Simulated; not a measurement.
# Al3GaN4: a line through a two-coordinate scan, part 2 of 2

Aim: follow the energy of Al₃GaN₄ (P-43m, No. 215; 8 atoms in the cell) along one coordinate, c/a of the conventional cell, with the other held at volume per atom = 9.18 Å³.

DFT PBE, scalar-relativistic, plane waves, PAW.

### Step 6. Grid point (9.18 Å³, 1.062)

Input file input.yaml:

```yaml
crystal:
  lattice:
    - [4.1042402854, 0.0, 0.0]
    - [0.0, 4.1042402854, 0.0]
    - [0.0, 0.0, 4.3607553032]
  atoms:
    - { symbol: Al, position: [0.5, 0.5, 0.0] }
    - { symbol: Al, position: [0.5, 0.0, 0.5] }
    - { symbol: Al, position: [0.0, 0.5, 0.5] }
    - { symbol: Ga, position: [0.0, 0.0, 0.0] }
    - { symbol: "N", position: [0.7440500565, 0.7440500565, 0.2559499435] }
    - { symbol: "N", position: [0.7440500565, 0.2559499435, 0.7440500565] }
    - { symbol: "N", position: [0.2559499435, 0.7440500565, 0.7440500565] }
    - { symbol: "N", position: [0.2559499435, 0.2559499435, 0.2559499435] }
basis:
  ecutwfc: 520.0
kpoints:
  mp_grid: { grid: [6, 6, 6] }
hamiltonian:
  xc: pbe
scf:
  occupations: { method: gaussian, width: 0.05 }
output:
  forces: true
  stress: true
  eigenvalues: true
```

Launch:

```
> dft run input.yaml --threads 2 --pin off --max-ram 4096MiB --backend cpu --events-out ev --progress --plain --runs-dir out
```

What it wrote:

```text
Warning: RAYON_NUM_THREADS=2 ignored (pool sized by the plan → 2); use --threads N
Engine: dft, x86_64-unknown-linux-gnu
Pseudopotentials: kind: paw
Pseudopotential: Al, paw, valence charge 3, recommended cutoff 420 eV (normal), Al.paw
Pseudopotential: Ga, paw, valence charge 13, recommended cutoff 420 eV (normal), Ga.paw
Pseudopotential: N, paw, valence charge 5, recommended cutoff 420 eV (normal), N.paw
Functional definition: PBE
  parameter kappa = 0.804
  parameter beta = 0.06672455060314922
  exchange = pbe_x(kappa = kappa, mu = beta*pi^2/3)
  correlation = pbe_c(beta = beta)
Crystal: 8 atoms, lattice volume = 73.456 Å³
Basis set: ecut = 520 eV, 1993 PW (Γ), exchange–correlation on 64×64×72 points (8 copies of the dense FFT grid, shifted against one another)
Bands: 29, of which v1, the nominal top of the filled ones, is band 21 counted from 1 (20 counted from 0)
Symmetry: 8 space group operations
Space group: P-42m (ITA 111), of the structure as read, at distance tolerance 4.2e-5 Å
k-points: 40 of 216 (time reversal used)
Non-local potential: Al, projectors of the file, l = 0: 2, l = 1: 2, l = 2: 1
Non-local potential: Ga, projectors of the file, l = 0: 2, l = 1: 2, l = 2: 3, l = 3: 1
Non-local potential: N, projectors of the file, l = 0: 2, l = 1: 2, l = 2: 1
PAW form: soft (Blöchl's): semilocal exchange-correlation on the pseudo side does not see the compensation charge
PAW one-centre angular grid: Al, 110 points (default); XC on 64 Gauss nodes
PAW one-centre angular grid: Ga, 590 points (default); XC on 64 Gauss nodes
PAW one-centre angular grid: N, 110 points (default); XC on 64 Gauss nodes
Initial density: superposition of atomic densities (neutral atoms: chi_scale 0, normalization atom), corrected by the library's trained network
Initial wavefunctions: pseudopotential atomic-orbital guess
Functional: x = pbe(κ = 0.804, μ = 0.2195149727645171), c = pbe(β = 0.06672455060314922)
SCF iter   1: F=—  HF=-6938.733526 eV  |F-HF|=—  |Δ(HF+E_count)|=         —  Δρ=1.83e-3  dr2=2.21e-3  ethr=1.77e-3  ⟨swp⟩=7.8  Hψ=6099  notcnv=0
preconditioner: auto → Resta (q_TF=auto, 2.486 Å⁻¹)  ε∞=4.1  [insulator: Δε(μ)=3.307 eV  Ē_g=15.876 eV  σ=0.050 eV  W_gap=1.00  n_scr=18 (ndim 8)  ℏωp=28.1 eV  f_vac=0.000  D(μ)=0.00/eV (n_scr^D=0)  ε∞_Penn≈4.1]
SCF iter   2: F=—  HF=-6938.733187 eV  |F-HF|=—  |Δ(HF+E_count)|=   3.38e-4  Δρ=9.65e-4  dr2=4.92e-4  ethr=5.25e-6  ⟨swp⟩=2.0  Hψ=2158  notcnv=0  defer=2
SCF iter   3: F=—  HF=-6938.733249 eV  |F-HF|=—  |Δ(HF+E_count)|=   6.22e-5  Δρ=2.29e-4  dr2=4.32e-5  ethr=1.17e-6  ⟨swp⟩=2.6  Hψ=2019  notcnv=0
automatic band count: iteration 3 solves 28 bands in place of 29: the levels show a gap, and the empty bands left out lie too high to hold charge; the band table lists the bands solved (type scf.n_extra_bands for more)
SCF iter   4: F=—  HF=-6938.733208 eV  |F-HF|=—  |Δ(HF+E_count)|=   4.16e-5  Δρ=9.28e-5  dr2=3.91e-6  ethr=1.03e-7  ⟨swp⟩=2.0  Hψ=1827  notcnv=0
SCF iter   5: F=—  HF=-6938.733209 eV  |F-HF|=—  |Δ(HF+E_count)|=   1.14e-6  Δρ=2.88e-5  dr2=3.38e-7  ethr=9.30e-9  ⟨swp⟩=2.7  Hψ=1881  notcnv=0
SCF iter   6: F=-6938.733209 eV  HF=-6938.733209 eV  |F-HF|=2.26e-8  |Δ(HF+E_count)|=   3.04e-7  Δρ=9.09e-6  dr2=3.83e-8  ethr=2.38e-10  ⟨swp⟩=8.2  Hψ=4919  notcnv=0
SCF 1 converged in 6 iterations: F = -6938.733209 eV  dr2 = 3.83e-8
SCF converged after 6 iterations
Free energy (F): -6938.733209 eV
Harris-Foulkes:  -6938.733209 eV  (|F-HF|=2.26e-8)
Internal energy: -6938.733209 eV  (E = F + TS)
E sigma→0 (E₀):  -6938.733209 eV
Fermi energy:    11.330228 eV
--- Per-component energies (eV) ---
  E_band       = 95.815849
  E_kinetic    = 753.091113
  E_local      = -2921.002249  (includes V_loc(G=0)·N_el)
  E_nonlocal   = 647.217175
  E_hartree    = 1297.454953
  E_xc         = -442.653744
  E_vxc        = -468.847338  (∫ρ·V_xc dr)
  E_paw        = -3909.045299  (= ΣΔE_a)
  E_vpaw       = -509.563172  (= ΣTr[D̂ρ^β])
  E_aug_tail   = 0.000028  (compensation charges beyond the density's cutoff)
  E_ewald      = -2363.795186
  E_smearing   = -0.000000  (= −TS)
  E_closure    = -0.000000  (closes the sum)
  Σ components = -6938.733209   (vs F -6938.733209, Δ=0.00e0)
--- Forces (eV/Å), atoms counted from 1 ---
  atom   1  Al    -0.00000000     0.00000000     0.00000000
  atom   2  Al    -0.00000000     0.00000000     0.00000000
  atom   3  Al    -0.00000000     0.00000000     0.00000000
  atom   4  Ga    -0.00000000     0.00000000     0.00000000
  atom   5  N     -0.06756101    -0.06756101    -0.04618672
  atom   6  N     -0.06756101     0.06756101     0.04618672
  atom   7  N      0.06756101    -0.06756101     0.04618672
  atom   8  N      0.06756101     0.06756101    -0.04618672
  max |Σ_I F_I| component: 9.71e-17 eV/Å
--- Stress (GPa, compression-positive) ---
       48.602401       0.000000      -0.000000
        0.000000      48.602401      -0.000000
       -0.000000      -0.000000      40.470487
  P = ⅓ Tr σ = 45.8918 GPa (458.918 kbar)
--- Band table (eV; the first three rows and the last of 40) ---
  k-point 0: bands = ["-6.6782", "-4.3504", "-4.2537", "-4.2537", "-3.1440", "-3.1240", "-2.3787", "-2.1087", "-2.1087", "3.0849", "4.1607", "4.4433", "7.1089", "7.1423", "7.1423", "7.1554", "7.6844", "7.6844", "9.3239", "9.6217", "9.6217", "12.9865", "12.9865", "13.3699", "14.2750", "17.4000", "18.8210", "19.4412"]
  k-point 1: bands = ["-6.5364", "-4.4785", "-4.2612", "-4.2612", "-3.1417", "-3.1183", "-2.5949", "-2.0799", "-2.0799", "3.4474", "4.3776", "4.5732", "6.7878", "6.8796", "6.8796", "6.9108", "7.7931", "7.7931", "8.7818", "9.4882", "9.4882", "13.5605", "13.5605", "13.6914", "14.8697", "17.9233", "19.2900", "19.6339"]
  k-point 2: bands = ["-6.1312", "-4.8985", "-4.2759", "-4.2759", "-3.1370", "-3.1051", "-2.9306", "-2.0217", "-2.0217", "4.1797", "4.9417", "5.0645", "6.0674", "6.3267", "6.4368", "6.4368", "7.6347", "8.0932", "8.0932", "9.1188", "9.1188", "14.6503", "14.8387", "14.8387", "15.8544", "19.0808", "20.1980", "20.4517"]
  k-point 39: bands = ["-4.7985", "-4.7985", "-4.7771", "-4.3015", "-3.0675", "-3.0486", "-2.4468", "-2.3998", "-2.3998", "2.1792", "2.8401", "2.8401", "2.8603", "8.4964", "8.4964", "8.6133", "8.8241", "8.9895", "9.1841", "9.4083", "9.4083", "16.2830", "17.6263", "17.6271", "17.6271", "19.9547", "20.0601", "20.2689"]
```

Wall time 9.3 s (2 threads of Intel Xeon at 2.50GHz (Skylake/Cascade Lake), shared host); peak memory 0.4 GiB.

Energy on the map's scale: 227 meV/atom.

### Step 7. The run at (9.18 Å³, 1.129)

input.yaml, as its differences from that of step 6:

```diff
@@ -2,5 +2,5 @@
   lattice:
-    - [4.1042402854, 0.0, 0.0]
-    - [0.0, 4.1042402854, 0.0]
-    - [0.0, 0.0, 4.3607553032]
+    - [4.0220220249, 0.0, 0.0]
+    - [0.0, 4.0220220249, 0.0]
+    - [0.0, 0.0, 4.5408628661]
   atoms:
@@ -26 +26,5 @@
   eigenvalues: true
+  write_density: true
+  write_potential: true
+  elf: true
+  volumetric_format: npy
```

Launch:

```
> dft run input.yaml --threads 2 --pin off --max-ram 4096MiB --backend cpu --events-out ev --progress --plain --runs-dir out
```

What it wrote:

```text
Warning: RAYON_NUM_THREADS=2 ignored (pool sized by the plan → 2); use --threads N
Engine: dft, x86_64-unknown-linux-gnu
Pseudopotentials: kind: paw
Pseudopotential: Al, paw, valence charge 3, recommended cutoff 420 eV (normal), Al.paw
Pseudopotential: Ga, paw, valence charge 13, recommended cutoff 420 eV (normal), Ga.paw
Pseudopotential: N, paw, valence charge 5, recommended cutoff 420 eV (normal), N.paw
Functional definition: PBE
  parameter kappa = 0.804
  parameter beta = 0.06672455060314922
  exchange = pbe_x(kappa = kappa, mu = beta*pi^2/3)
  correlation = pbe_c(beta = beta)
Crystal: 8 atoms, lattice volume = 73.456 Å³
Basis set: ecut = 520 eV, 1993 PW (Γ), exchange–correlation on 60×60×72 points (8 copies of the dense FFT grid, shifted against one another)
Bands: 29, of which v1, the nominal top of the filled ones, is band 21 counted from 1 (20 counted from 0)
Symmetry: 8 space group operations
Space group: P-42m (ITA 111), of the structure as read, at distance tolerance 4.2e-5 Å
k-points: 40 of 216 (time reversal used)
Non-local potential: Al, projectors of the file, l = 0: 2, l = 1: 2, l = 2: 1
Non-local potential: Ga, projectors of the file, l = 0: 2, l = 1: 2, l = 2: 3, l = 3: 1
Non-local potential: N, projectors of the file, l = 0: 2, l = 1: 2, l = 2: 1
PAW form: soft (Blöchl's): semilocal exchange-correlation on the pseudo side does not see the compensation charge
PAW one-centre angular grid: Al, 110 points (default); XC on 64 Gauss nodes
PAW one-centre angular grid: Ga, 590 points (default); XC on 64 Gauss nodes
PAW one-centre angular grid: N, 110 points (default); XC on 64 Gauss nodes
Initial density: superposition of atomic densities (neutral atoms: chi_scale 0, normalization atom), corrected by the library's trained network
Initial wavefunctions: pseudopotential atomic-orbital guess
Functional: x = pbe(κ = 0.804, μ = 0.2195149727645171), c = pbe(β = 0.06672455060314922)
SCF iter   1: F=—  HF=-6938.473113 eV  |F-HF|=—  |Δ(HF+E_count)|=         —  Δρ=1.82e-3  dr2=2.21e-3  ethr=1.77e-3  ⟨swp⟩=7.8  Hψ=6033  notcnv=0
preconditioner: auto → Resta (q_TF=auto, 2.486 Å⁻¹)  ε∞=4.2  [insulator: Δε(μ)=3.056 eV  Ē_g=15.696 eV  σ=0.050 eV  W_gap=1.00  n_scr=18 (ndim 8)  ℏωp=28.1 eV  f_vac=0.000  D(μ)=0.00/eV (n_scr^D=0)  ε∞_Penn≈4.2]
SCF iter   2: F=—  HF=-6938.472884 eV  |F-HF|=—  |Δ(HF+E_count)|=   2.29e-4  Δρ=9.32e-4  dr2=4.57e-4  ethr=5.26e-6  ⟨swp⟩=2.0  Hψ=2160  notcnv=0  defer=2
SCF iter   3: F=—  HF=-6938.472947 eV  |F-HF|=—  |Δ(HF+E_count)|=   6.27e-5  Δρ=2.27e-4  dr2=3.96e-5  ethr=1.09e-6  ⟨swp⟩=2.5  Hψ=1880  notcnv=0  defer=2
SCF iter   4: F=—  HF=-6938.472748 eV  |F-HF|=—  |Δ(HF+E_count)|=   1.99e-4  Δρ=8.99e-5  dr2=3.55e-6  ethr=9.44e-8  ⟨swp⟩=2.0  Hψ=1826  notcnv=0  defer=2
SCF iter   5: F=—  HF=-6938.472749 eV  |F-HF|=—  |Δ(HF+E_count)|=   7.70e-7  Δρ=2.67e-5  dr2=2.98e-7  ethr=8.46e-9  ⟨swp⟩=2.8  Hψ=1907  notcnv=0  defer=2
SCF iter   6: F=-6938.472749 eV  HF=-6938.472749 eV  |F-HF|=1.74e-8  |Δ(HF+E_count)|=   2.26e-7  Δρ=9.28e-6  dr2=3.55e-8  ethr=2.38e-10  ⟨swp⟩=12.5  Hψ=8050  notcnv=0
SCF 1 converged in 6 iterations: F = -6938.472749 eV  dr2 = 3.55e-8
SCF converged after 6 iterations
Free energy (F): -6938.472749 eV
Harris-Foulkes:  -6938.472749 eV  (|F-HF|=1.74e-8)
Internal energy: -6938.472749 eV  (E = F + TS)
E sigma→0 (E₀):  -6938.472749 eV
Fermi energy:    11.416786 eV
--- Per-component energies (eV) ---
  E_band       = 96.836328
  E_kinetic    = 752.343851
  E_local      = -2917.439546  (includes V_loc(G=0)·N_el)
  E_nonlocal   = 646.982253
  E_hartree    = 1296.496276
  E_xc         = -442.426705
  E_vxc        = -468.571192  (∫ρ·V_xc dr)
  E_paw        = -3908.908466  (= ΣΔE_a)
  E_vpaw       = -509.481685  (= ΣTr[D̂ρ^β])
  E_aug_tail   = 0.000028  (compensation charges beyond the density's cutoff)
  E_ewald      = -2365.520440
  E_smearing   = -0.000000  (= −TS)
  E_closure    = 0.000000  (closes the sum)
  Σ components = -6938.472749   (vs F -6938.472749, Δ=0.00e0)
--- Forces (eV/Å), atoms counted from 1 ---
  atom   1  Al    -0.00000000     0.00000000     0.00000000
  atom   2  Al    -0.00000000     0.00000000     0.00000000
  atom   3  Al    -0.00000000     0.00000000     0.00000000
  atom   4  Ga    -0.00000000     0.00000000     0.00000000
  atom   5  N     -0.08904679    -0.08904679    -0.12015384
  atom   6  N     -0.08904679     0.08904679     0.12015384
  atom   7  N      0.08904679    -0.08904679     0.12015384
  atom   8  N      0.08904679     0.08904679    -0.12015384
  max |Σ_I F_I| component: 8.33e-17 eV/Å
--- Stress (GPa, compression-positive) ---
       51.603548       0.000000       0.000000
        0.000000      51.603548      -0.000000
        0.000000      -0.000000      30.869738
  P = ⅓ Tr σ = 44.6923 GPa (446.923 kbar)
--- Band table (eV; the first three rows and the last of 40) ---
  k-point 0: bands = ["-6.6551", "-4.4084", "-4.1947", "-4.1947", "-3.1761", "-3.1323", "-2.5480", "-2.0095", "-2.0095", "2.8258", "4.2784", "4.6633", "6.9950", "7.0217", "7.0217", "7.0491", "8.1085", "8.1085", "9.1166", "9.7927", "9.7927", "12.9476", "12.9476", "13.7442", "14.2405", "17.1635", "18.5686", "19.9566", "22.9124"]
  k-point 1: bands = ["-6.5236", "-4.5465", "-4.2011", "-4.2011", "-3.1744", "-3.1286", "-2.7321", "-1.9869", "-1.9869", "3.2494", "4.4354", "4.7788", "6.7162", "6.8173", "6.8173", "6.8397", "8.2027", "8.2027", "8.5795", "9.6781", "9.6781", "13.4468", "13.4468", "14.0087", "14.8124", "17.6797", "19.0075", "20.0917", "22.1998"]
  k-point 2: bands = ["-6.1466", "-4.9753", "-4.2135", "-4.2135", "-3.1710", "-3.1217", "-3.0073", "-1.9412", "-1.9412", "4.1728", "4.9502", "5.1042", "6.0756", "6.3362", "6.4624", "6.4624", "7.4123", "8.4619", "8.4619", "9.3636", "9.3636", "14.5892", "14.5892", "14.8175", "15.7972", "18.9190", "20.1160", "20.3144", "20.5568"]
  k-point 39: bands = ["-4.7666", "-4.7666", "-4.7276", "-4.2635", "-3.0958", "-3.0446", "-2.4862", "-2.3908", "-2.3908", "2.2179", "2.8655", "2.8655", "2.9082", "8.2586", "8.2586", "8.3138", "8.4758", "9.3415", "9.5246", "9.7331", "9.7331", "15.8719", "17.0289", "17.0331", "17.0331", "20.0473", "20.0492", "20.2752", "20.2752"]
```

Run time: 13 s. Hardware: 2 threads of Intel Xeon at 2.50GHz (Skylake/Cascade Lake), shared host; peak memory 0.41 GiB.

Density in a lattice plane of the grid's cell (edges 4.02 and 4.54 Å, at 0.000 of the third edge), which holds Al and Ga.

Values in e/Å³, 12 rows by 10 columns:
```
11.95  3.04  0.52  0.21  0.11  0.08  0.11  0.21  0.52  3.04
 0.90  0.62  0.41  0.29  0.18  0.14  0.18  0.29  0.41  0.62
 0.26  0.30  0.37  0.37  0.27  0.21  0.27  0.37  0.37  0.30
 0.13  0.18  0.29  0.36  0.28  0.20  0.28  0.36  0.29  0.18
 0.08  0.11  0.20  0.25  0.15  0.09  0.15  0.25  0.20  0.11
 0.07  0.09  0.16  0.18  0.09  0.07  0.09  0.18  0.16  0.09
 0.08  0.11  0.20  0.25  0.15  0.09  0.15  0.25  0.20  0.11
 0.13  0.18  0.29  0.36  0.28  0.20  0.28  0.36  0.29  0.18
 0.26  0.30  0.37  0.37  0.27  0.21  0.27  0.37  0.37  0.30
 0.90  0.62  0.41  0.29  0.18  0.14  0.18  0.29  0.41  0.62
11.95  3.04  0.52  0.21  0.11  0.08  0.11  0.21  0.52  3.04
52.69 10.06  0.65  0.18  0.09  0.06  0.09  0.18  0.65 10.06
```
Columns run along the first of these edges and rows up along the second, over one cell in 10 and 12 even steps from the bottom left corner. Atoms in the plane (fractional): Al at (0.50, 0.50), Ga at (0.00, 0.00).

ELF in the same plane.

Ten even steps from '0' (0.01) to '9' (0.66):
```
0001222210000012222100
0012333321000123333210
2223456542111245654322
2234678753212357876432
2235789975323579987532
1135799985323589997531
0124689974101479986421
0012466641000146664210
0001233200000002332100
0001121100000001121100
0001233200000002332100
0012466641000146664210
0124689974101479986421
1135799985323589997531
2235789975323579987532
2234678753212357876432
2223456542111245654322
0012333321000123333210
0001222210000012222100
5001222110000011222100
```
Columns run along the first of these edges and rows up along the second, over one cell in 22 and 20 even steps from the bottom left corner. Atoms in the plane (fractional): Al at (0.50, 0.50), Ga at (0.00, 0.00).

Both are smooth fields of the valence electrons: close to the nuclei they are not physical.

Maxima of ELF outside the ion cores: 0.89 on the N–Al line, 0.8 Å from N; 0.81 in the shell around N, 0.6 Å from N.

Energy on the map's scale: 260 meV/atom.

### Step 8. Point (9.18 Å³, 1.200)

input.yaml, as its differences from that of step 7:

```diff
@@ -2,5 +2,5 @@
   lattice:
-    - [4.0220220249, 0.0, 0.0]
-    - [0.0, 4.0220220249, 0.0]
-    - [0.0, 0.0, 4.5408628661]
+    - [3.9415188339, 0.0, 0.0]
+    - [0.0, 3.9415188339, 0.0]
+    - [0.0, 0.0, 4.7282459932]
   atoms:
@@ -26,5 +26 @@
   eigenvalues: true
-  write_density: true
-  write_potential: true
-  elf: true
-  volumetric_format: npy
```

Launch:

```
> dft run input.yaml --threads 2 --pin off --max-ram 4096MiB --backend cpu --events-out ev --progress --plain --runs-dir out
```

What it wrote:

```text
[... 35 lines left out ...]
SCF 1 converged in 6 iterations: F = -6937.933928 eV  dr2 = 2.98e-8
SCF converged after 6 iterations
Free energy (F): -6937.933928 eV
Harris-Foulkes:  -6937.933928 eV  (|F-HF|=1.85e-9)
Internal energy: -6937.933928 eV  (E = F + TS)
E sigma→0 (E₀):  -6937.933928 eV
Fermi energy:    11.585027 eV
--- Per-component energies (eV) ---
  E_band       = 98.571124
  E_kinetic    = 751.162722
  E_local      = -2911.675498  (includes V_loc(G=0)·N_el)
  E_nonlocal   = 646.591978
  E_hartree    = 1294.937585
  E_xc         = -442.054124
  E_vxc        = -468.116032  (∫ρ·V_xc dr)
  E_paw        = -3908.645353  (= ΣΔE_a)
  E_vpaw       = -509.275639  (= ΣTr[D̂ρ^β])
  E_aug_tail   = 0.000025  (compensation charges beyond the density's cutoff)
  E_ewald      = -2368.251261
  E_smearing   = -0.000000  (= −TS)
  E_closure    = -0.000000  (closes the sum)
  Σ components = -6937.933928   (vs F -6937.933928, Δ=0.00e0)
--- Forces (eV/Å), atoms counted from 1 ---
  atom   1  Al    -0.00000000     0.00000000     0.00000000
  atom   2  Al    -0.00000000     0.00000000     0.00000000
  atom   3  Al    -0.00000000     0.00000000     0.00000000
  atom   4  Ga    -0.00000000     0.00000000     0.00000000
  atom   5  N     -0.09847274    -0.09847274    -0.18036830
  atom   6  N     -0.09847274     0.09847274     0.18036830
  atom   7  N      0.09847274    -0.09847274     0.18036830
  atom   8  N      0.09847274     0.09847274    -0.18036830
  max |Σ_I F_I| component: 2.36e-16 eV/Å
--- Stress (GPa, compression-positive) ---
       55.656579       0.000000       0.000000
        0.000000      55.656579      -0.000000
        0.000000      -0.000000      17.425567
  P = ⅓ Tr σ = 42.9129 GPa (429.129 kbar)
--- Band table (eV; the first three rows and the last of 40) ---
  k-point 0: bands = ["-6.6148", "-4.4636", "-4.1239", "-4.1239", "-3.2338", "-3.1617", "-2.7149", "-1.9006", "-1.9006", "2.4971", "4.4998", "4.9037", "6.9385", "6.9385", "6.9426", "7.0004", "8.5736", "8.5736", "8.8787", "10.0240", "10.0240", "12.9560", "12.9560", "14.1351", "14.1934", "16.8958", "18.3084", "20.4958"]
  k-point 1: bands = ["-6.4927", "-4.6070", "-4.1290", "-4.1290", "-3.2326", "-3.1594", "-2.8709", "-1.8831", "-1.8831", "2.9397", "4.6258", "5.0063", "6.7006", "6.7808", "6.7808", "6.8211", "8.3325", "8.6546", "8.6546", "9.9273", "9.9273", "13.3925", "13.3925", "14.4010", "14.7180", "17.3784", "18.7090", "20.5696"]
  k-point 2: bands = ["-6.1417", "-5.0343", "-4.1390", "-4.1390", "-3.2301", "-3.1595", "-3.0951", "-1.8480", "-1.8480", "3.9797", "5.0094", "5.2939", "6.1300", "6.3872", "6.5001", "6.5001", "7.1343", "8.8763", "8.8763", "9.6631", "9.6631", "14.4182", "14.4182", "15.0977", "15.7523", "18.5651", "19.6494", "19.7257"]
  k-point 39: bands = ["-4.7107", "-4.7107", "-4.6597", "-4.1984", "-3.1488", "-3.0505", "-2.5342", "-2.3903", "-2.3903", "2.2806", "2.9126", "2.9126", "2.9802", "8.0143", "8.0197", "8.0197", "8.1398", "9.7490", "9.9185", "10.1149", "10.1149", "15.2501", "16.2422", "16.2422", "16.2510", "20.1577", "20.1706", "20.3431"]
```

It took 8.8 s on 2 threads of Intel Xeon at 2.50GHz (Skylake/Cascade Lake), shared host; peak memory 0.4 GiB.

On the map this point reads 327 meV/atom.

### Step 9. Results

This closing draws on all 2 parts.

| c/a of the conventional cell | step | energy (meV/atom) | slope (meV/atom per unit) | pressure (GPa) | band gap on the k-mesh (eV) | largest force on an atom (eV/Å) |
| --- | --- | --- | --- | --- | --- | --- |
| 0.834 | 3 | 253 | −318 | 42.00 | 2.79 | 0.29 |
| 0.886 | 4 | 238 | −273 | 44.41 | 2.94 | 0.20 |
| 0.941 | – | 225 | −181 | 45.86 | 3.21 | 0.11 |
| 1.000 | 5 | 219 | 0 | 46.32 | 3.55 | 0.06 |
| 1.062 | 6 | 227 | 292 | 45.89 | 3.31 | 0.11 |
| 1.129 | 7 | 260 | 702 | 44.69 | 3.06 | 0.17 |
| 1.200 | 8 | 327 | 1218 | 42.91 | 2.74 | 0.23 |

Energies count from the relaxed crystal. Rows without a step come from runs not printed here or follow by symmetry. Slopes come from the forces (and the stress, where the cell changes), not from differences of energies.

**Reading.** Along the line the energy is lowest at 1.000, 219 meV/atom from the zero. A fit to energies and slopes at the lowest point and its two neighbours puts the minimum at 1.0000, with a curvature of about 3900 meV/atom per (unit)². The highest point computed, at 1.200, lies 109 meV/atom above the lowest. This is one cut through a surface in two coordinates; the map's lowest point lies off it. A rigid map gives upper bounds: relaxing the other coordinates can only lower a point.

These are semilocal Kohn-Sham gaps, which aren't the measured quantity. Such gaps usually fall short of the measured ones.
